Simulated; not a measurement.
# CsC8: a trial structure relaxed

Where does CsC8 go from the start given, structure listed in a database for this formula (P6/mmm, No. 191)?

Program: an electronic-structure code. Level of theory: DFT r2SCAN, scalar-relativistic, plane waves, PAW. These are calculated values, not measurements.

1 further run of the same task is left out (set aside as unsound or not needed).

## 1. The system as given

It takes space group P6/mmm (No. 191, hexagonal). The conventional cell has a = 4.951 Å, b = 4.951 Å, c = 6.038 Å, α = 90.00°, β = 90.00°, γ = 120.00°. Around Cs (site symmetry 6/mmm) lie 12 C at 3.34 Å. Around C (site symmetry mm2) lie 3 C at 1.43 Å. Around C (site symmetry -6m2) lie 3 C at 1.43 Å.

Coordinates:

```
CELL_PARAMETERS angstrom
4.95120 0.00000 0.00000
-2.47560 4.28786 0.00000
0.00000 0.00000 6.03828
ATOMIC_POSITIONS crystal
Cs 0.00000 0.00000 0.50000
C 0.16647 0.33294 0.00000
C 0.83353 0.16647 0.00000
C 0.33294 0.16647 0.00000
C 0.66706 0.83353 0.00000
C 0.16647 0.83353 0.00000
C 0.83353 0.66706 0.00000
C 0.33333 0.66667 0.00000
C 0.66667 0.33333 0.00000
```

## 2. Probe: one point at the start

The input, input.yaml:

```yaml
crystal:
  lattice:
    - [4.9511964648, 0.0, 0.0]
    - [-2.4755982324, 4.2878619176, 0.0]
    - [0.0, 0.0, 6.0382792167]
  atoms:
    - { symbol: Cs, position: [0.0, 0.0, 0.5] }
    - { symbol: C, position: [0.16647002, 0.33294003, 0.0] }
    - { symbol: C, position: [0.83352998, 0.16647002, 0.0] }
    - { symbol: C, position: [0.33294003, 0.16647002, 0.0] }
    - { symbol: C, position: [0.66705997, 0.83352998, 0.0] }
    - { symbol: C, position: [0.16647002, 0.83352998, 0.0] }
    - { symbol: C, position: [0.83352998, 0.66705997, 0.0] }
    - { symbol: C, position: [0.33333333, 0.66666667, 0.0] }
    - { symbol: C, position: [0.66666667, 0.33333333, 0.0] }
basis:
  ecutwfc: 500
kpoints:
  mp_grid: { grid: [6, 6, 4] }
hamiltonian:
  xc: r2scan
scf:
  occupations: { method: gaussian, width: 0.1 }
  lower_state_search: "off"
output:
  forces: true
  stress: true
  eigenvalues: true
```

Command:

```
dft run input.yaml --threads 1 --pin off --max-ram 2560MiB --backend cpu --events-out ev --progress --plain --runs-dir out
```

Standard output:

```text
Warning: RAYON_NUM_THREADS=1 ignored (pool sized by the plan → 1); use --threads N
Engine: dft, x86_64-unknown-linux-gnu
Pseudopotentials: kind: paw
Pseudopotential: Cs, paw, valence charge 9, recommended cutoff 500 eV (meta_gga), Cs.paw
Pseudopotential: C, paw, valence charge 4, recommended cutoff 500 eV (meta_gga), C.paw
Functional definition: r2SCAN
  parameter k0 = 0.174
  parameter k1 = 0.065
  parameter a1 = 4.9479
  exchange = r2scan_x(k0 = k0, k1 = k1, a1 = a1)
  correlation = r2scan_c
Crystal: 9 atoms, lattice volume = 128.193 Å³
Basis set: ecut = 500 eV, 3197 PW (Γ), exchange–correlation on 160×160×180 points (64 copies of the dense FFT grid, shifted against one another)
Bands: 30, of which v1, the nominal top of the filled ones, is band 21 counted from 1 (20 counted from 0)
Symmetry: 24 space group operations
Space group: P6/mmm (ITA 191), of the structure as read, at distance tolerance 5.0e-5 Å
k-points: 21 of 144
Non-local potential: Cs, projectors of the file, l = 0: 3, l = 1: 2, l = 2: 2, l = 3: 2
Non-local potential: C, projectors of the file, l = 0: 2, l = 1: 2, l = 2: 1
PAW form: soft (Blöchl's): semilocal exchange-correlation on the pseudo side does not see the compensation charge
PAW frozen core: Cs, regenerated for the run's functional (the file was generated under x = pbe(κ = 0.804, μ = 0.2195149727645171), c = pbe(β = 0.06672455060314922))
PAW frozen core: C, regenerated for the run's functional (the file was generated under x = pbe(κ = 0.804, μ = 0.2195149727645171), c = pbe(β = 0.06672455060314922))
PAW one-centre angular grid: Cs, 302 points (default); XC on 160 Gauss nodes
PAW one-centre angular grid: C, 302 points (default); XC on 239 of its mesh's 2573 points in the sphere
Initial density: superposition of atomic densities (neutral atoms: chi_scale 0, normalization atom), corrected by the library's trained network
Initial wavefunctions: pseudopotential atomic-orbital guess
Functional: x = r2scan, c = r2scan; τ floored in thin density (d = 2e-4 eV/Å³)
SCF iter   1: F=-7699.871963 eV  HF=-7699.786387 eV  |F-HF|=8.56e-2  |Δ(HF+E_count)|=         —  Δρ=6.65e-3  dr2=1.07e-1  dr2_τ=1.69e0  ethr=1.77e-3  ⟨swp⟩=8.5  Hψ=3684  notcnv=0  defer=2
preconditioner: auto → LDOS  [metal: Δε(μ)=0.072 eV  Ē_g=14.393 eV  σ=0.100 eV  W_gap=0.38  n_scr=22 (ndim 8)  ℏωp=20.5 eV  f_vac=0.151  D(μ)=3.65/eV (n_scr^D=22)  β→1.0]
SCF iter   2: F=-7699.910569 eV  HF=-7699.915511 eV  |F-HF|=4.94e-3  |Δ(HF+E_count)|=   1.29e-1  Δρ=2.21e-3  dr2=1.49e-2  dr2_τ=6.16e-4  ethr=2.62e-4  ⟨swp⟩=2.5  Hψ=1454  notcnv=0  defer=76
SCF iter   3: F=-7699.913360 eV  HF=-7699.915774 eV  |F-HF|=2.41e-3  |Δ(HF+E_count)|=   2.63e-4  Δρ=9.16e-4  dr2=3.26e-3  dr2_τ=6.61e-5  ethr=3.63e-5  ⟨swp⟩=2.0  Hψ=1150  notcnv=0  defer=76
SCF iter   4: F=-7699.915135 eV  HF=-7699.915143 eV  |F-HF|=7.79e-6  |Δ(HF+E_count)|=   6.31e-4  Δρ=2.56e-4  dr2=1.54e-4  dr2_τ=1.11e-5  ethr=7.95e-6  ⟨swp⟩=2.0  Hψ=1076  notcnv=0  defer=76
SCF iter   5: F=-7699.915184 eV  HF=-7699.915187 eV  |F-HF|=3.38e-6  |Δ(HF+E_count)|=   4.41e-5  Δρ=4.74e-5  dr2=7.69e-6  dr2_τ=1.09e-7  ethr=3.76e-7  ⟨swp⟩=2.0  Hψ=878  notcnv=0  defer=76
SCF iter   6: F=-7699.915238 eV  HF=-7699.915238 eV  |F-HF|=7.61e-8  |Δ(HF+E_count)|=   5.05e-5  Δρ=1.26e-5  dr2=3.08e-7  dr2_τ=5.68e-9  ethr=1.87e-8  ⟨swp⟩=2.0  Hψ=943  notcnv=0  defer=76
SCF iter   7: F=-7699.915238 eV  HF=-7699.915238 eV  |F-HF|=2.70e-9  |Δ(HF+E_count)|=   4.20e-8  Δρ=3.71e-6  dr2=1.65e-8  dr2_τ=9.43e-10  ethr=2.44e-10  ⟨swp⟩=13.0  Hψ=3539  notcnv=0
SCF 1 converged in 7 iterations: F = -7699.915238 eV  dr2 = 1.65e-8
SCF converged after 7 iterations
Free energy (F): -7699.915238 eV
Harris-Foulkes:  -7699.915238 eV  (|F-HF|=2.70e-9)
Internal energy: -7699.890029 eV  (E = F + TS)
E sigma→0 (E₀):  -7699.902634 eV
Entropy (-TS):   -0.025208 eV (-2.801 meV/atom)
Fermi energy:    7.523259 eV
--- Per-component energies (eV) ---
  E_band       = -151.314234
  E_kinetic    = 873.529424
  E_local      = -2407.742544  (includes V_loc(G=0)·N_el)
  E_nonlocal   = 243.377881
  E_hartree    = 920.524489
  E_xc         = -542.387627
  E_vxc        = -663.968302  (∫ρ·V_xc dr)
  E_paw        = -5900.115537  (= ΣΔE_a)
  E_vpaw       = -73.545829  (= ΣTr[D̂ρ^β])
  E_aug_tail   = 0.000041  (compensation charges beyond the density's cutoff)
  E_vtau       = 35.985269  (kinetic-family band-sum trace: ∫τ·v_τ [+ j·A + Jᵃ·Aᵃ] dr)
  E_ewald      = -886.927845
  E_core_change = -0.148311  (= ΣΔE_core)
  E_smearing   = -0.025208  (= −TS)
  E_closure    = -0.000000  (closes the sum)
  Σ components = -7699.915238   (vs F -7699.915238, Δ=0.00e0)
--- Forces (eV/Å), atoms counted from 1 ---
  atom   1  Cs    -0.00000000     0.00000000     0.00000000
  atom   2  C     -0.00000000     0.04063737     0.00000000
  atom   3  C     -0.03519299     0.02031868     0.00000000
  atom   4  C      0.03519299     0.02031868     0.00000000
  atom   5  C     -0.03519299    -0.02031868     0.00000000
  atom   6  C      0.03519299    -0.02031868     0.00000000
  atom   7  C      0.00000000    -0.04063737     0.00000000
  atom   8  C     -0.00000000     0.00000000     0.00000000
  atom   9  C     -0.00000000    -0.00000000     0.00000000
  max |Σ_I F_I| component: 1.16e-17 eV/Å
--- Stress (GPa, compression-positive) ---
        0.423927       0.000000       0.000000
        0.000000       0.423927       0.000000
        0.000000       0.000000      -0.360250
  P = ⅓ Tr σ = 0.1625 GPa (1.625 kbar)
--- Band table (eV; the first three rows and the last of 21) ---
  k-point 0: bands = ["-17.0259", "-14.1632", "-8.8057", "-8.8057", "-8.6716", "-7.5008", "-7.4153", "-7.4153", "-4.0591", "-3.4094", "-3.4094", "-0.8812", "-0.2361", "-0.2016", "-0.2016", "3.3334", "3.3334", "3.4745", "3.4745", "3.8578", "7.2044", "7.8669", "7.8669", "8.1074", "10.5591", "10.5591", "12.0554", "13.3935", "13.6267", "13.6267"]
  k-point 1: bands = ["-17.0167", "-14.1870", "-8.8010", "-8.8010", "-8.6714", "-7.5304", "-7.4150", "-7.4150", "-3.7161", "-3.4436", "-3.4436", "-1.2906", "-0.2360", "-0.2027", "-0.2027", "3.3334", "3.3334", "3.6144", "3.6144", "3.8422", "7.1997", "7.7105", "7.7105", "8.1923", "10.9752", "10.9752", "12.2306", "12.8510", "12.8510", "13.6973"]
  k-point 2: bands = ["-17.0074", "-14.2109", "-8.7962", "-8.7962", "-8.6711", "-7.5577", "-7.4146", "-7.4146", "-3.4773", "-3.4773", "-3.2152", "-1.8541", "-0.2360", "-0.2036", "-0.2036", "3.3334", "3.3334", "3.7603", "3.7603", "3.8266", "6.9699", "7.5789", "7.5789", "8.7886", "11.4219", "11.4219", "11.4625", "12.2585", "12.2585", "13.8798"]
  k-point 20: bands = ["-16.9880", "-12.2572", "-12.1068", "-12.1068", "-6.9467", "-6.9467", "-4.5350", "-3.6957", "-3.6957", "-3.1641", "-1.7876", "-1.7876", "-1.7015", "-0.2270", "-0.2017", "-0.2017", "0.4349", "0.7409", "0.7409", "6.1612", "6.1612", "10.2868", "10.2868", "10.4735", "10.4735", "11.8046", "12.8296", "12.8296", "13.0476", "14.9143"]
```

It took 6.8 s on 1 thread of Intel Xeon 6975P-C (Granite Rapids), shared host; peak memory 0.74 GiB.

From the probe: pressure 0.2 GPa, largest force 0.04 eV/Å, gap on this mesh none (metal). The gap decides the next run's mesh: 12×12×6 points.

(Continued in part 2 of 2.)
